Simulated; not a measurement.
# YSi2Os2: a trial structure relaxed

Aim: relax YSi2Os2 from this start, structure reported for this formula (I4/mmm, No. 139), and see where it ends.

The COD entry's cell or inner coordinates are ideal or old and differ from later refinements, so a difference from it is no clean test against experiment.

Program: an electronic-structure code. Level of theory: DFT PBE, scalar-relativistic, plane waves, PAW. These are calculated values, not measurements.

### Step 1. The system as given

It takes space group I4/mmm (No. 139, tetragonal). Conventional cell: a = 4.135 Å, b = 4.135 Å, c = 9.691 Å, α = 90.00°, β = 90.00°, γ = 90.00°. Around Y (site symmetry 4/mmm) lie 10 Si at 3.17 to 3.63 Å and 8 Os at 3.19 Å. Around Si (site symmetry 4mm) lie 4 Os at 2.40 Å and 1 Si at 2.42 Å and 4 Y at 3.17 Å. Around Os (site symmetry -4m2) lie 4 Si at 2.40 Å.

Coordinates:

```cif
data_structure
_symmetry_space_group_name_H-M 'I4/mmm'
_symmetry_Int_Tables_number 139
_cell_length_a 4.1354
_cell_length_b 4.1354
_cell_length_c 9.6908
_cell_angle_alpha 90.000
_cell_angle_beta 90.000
_cell_angle_gamma 90.000
_cell_volume 165.73
loop_
_atom_site_label
_atom_site_type_symbol
_atom_site_symmetry_multiplicity
_atom_site_Wyckoff_symbol
_atom_site_fract_x
_atom_site_fract_y
_atom_site_fract_z
_atom_site_occupancy
Y1 Y 2 a 0.00000 0.00000 0.00000 1
Si1 Si 4 e 0.00000 0.00000 0.37500 1
Os1 Os 4 d 0.00000 0.50000 0.25000 1
```

### Step 2. A first look at the start

input.yaml reads:

```yaml
crystal:
  lattice:
    - [-2.0677, 2.0677, 4.8454]
    - [2.0677, -2.0677, 4.8454]
    - [2.0677, 2.0677, -4.8454]
  atoms:
    - { symbol: "Y", position: [0.0, 0.0, 0.0] }
    - { symbol: Si, position: [0.375, 0.375, 0.0] }
    - { symbol: Si, position: [0.625, 0.625, 0.0] }
    - { symbol: Os, position: [0.75, 0.25, 0.5] }
    - { symbol: Os, position: [0.25, 0.75, 0.5] }
basis:
  ecutwfc: 420
kpoints:
  mp_grid: { grid: [6, 6, 6] }
hamiltonian:
  xc: pbe
scf:
  occupations: { method: gaussian, width: 0.1 }
  lower_state_search: "off"
output:
  forces: true
  stress: true
  eigenvalues: true
```

On the command line:

```console
> dft run input.yaml --threads 1 --pin off --max-ram 2560MiB --backend cpu --events-out ev --progress --plain --runs-dir out
```

What it wrote (excerpt; [...] marks lines left out):

```text
Warning: RAYON_NUM_THREADS=1 ignored (pool sized by the plan → 1); use --threads N
[...]
Pseudopotentials: kind: paw
Pseudopotential: Y, paw, valence charge 11, recommended cutoff 420 eV (normal), Y.paw
Pseudopotential: Si, paw, valence charge 4, recommended cutoff 420 eV (normal), Si.paw
Pseudopotential: Os, paw, valence charge 16, recommended cutoff 420 eV (normal), Os.paw
Functional definition: PBE
[...]
Crystal: 5 atoms, lattice volume = 82.864 Å³
Basis set: ecut = 420 eV, 1637 PW (Γ), exchange–correlation on 80×80×80 points (8 copies of the dense FFT grid, shifted against one another)
Bands: 31, of which v1, the nominal top of the filled ones, is band 26 counted from 1 (25 counted from 0)
Symmetry: 16 space group operations
[...]
SCF converged after 6 iterations
Free energy (F): -27892.922699 eV
[...]
E sigma→0 (E₀):  -27892.914372 eV
Entropy (-TS):   -0.016654 eV (-3.331 meV/atom)
Fermi energy:    15.702276 eV
[...]
--- Forces (eV/Å), atoms counted from 1 ---
  atom   1  Y     -0.00000000     0.00000000    -0.00000000
  atom   2  Si    -0.00000000    -0.00000000    -0.35980465
  atom   3  Si     0.00000000     0.00000000     0.35980465
  atom   4  Os     0.00000000     0.00000000     0.00000000
  atom   5  Os    -0.00000000     0.00000000     0.00000000
[...]
--- Stress (GPa, compression-positive) ---
        2.758257       0.000000       0.000000
        0.000000       2.758257       0.000000
        0.000000      -0.000000       2.051438
  P = ⅓ Tr σ = 2.5227 GPa (25.227 kbar)
--- Band table (eV; the first three rows and the last of 30) ---
[...]
```

Wall time 3.5 s (1 thread of Oxide Virtual Turin-like (Zen 5), shared host); peak memory 0.45 GiB.

Read-out: pressure 2.5 GPa, largest force 0.36 eV/Å, gap on this mesh none (metal). By this gap the next run takes a mesh of 12×12×12.

(Part 1 of 3 ends here.)
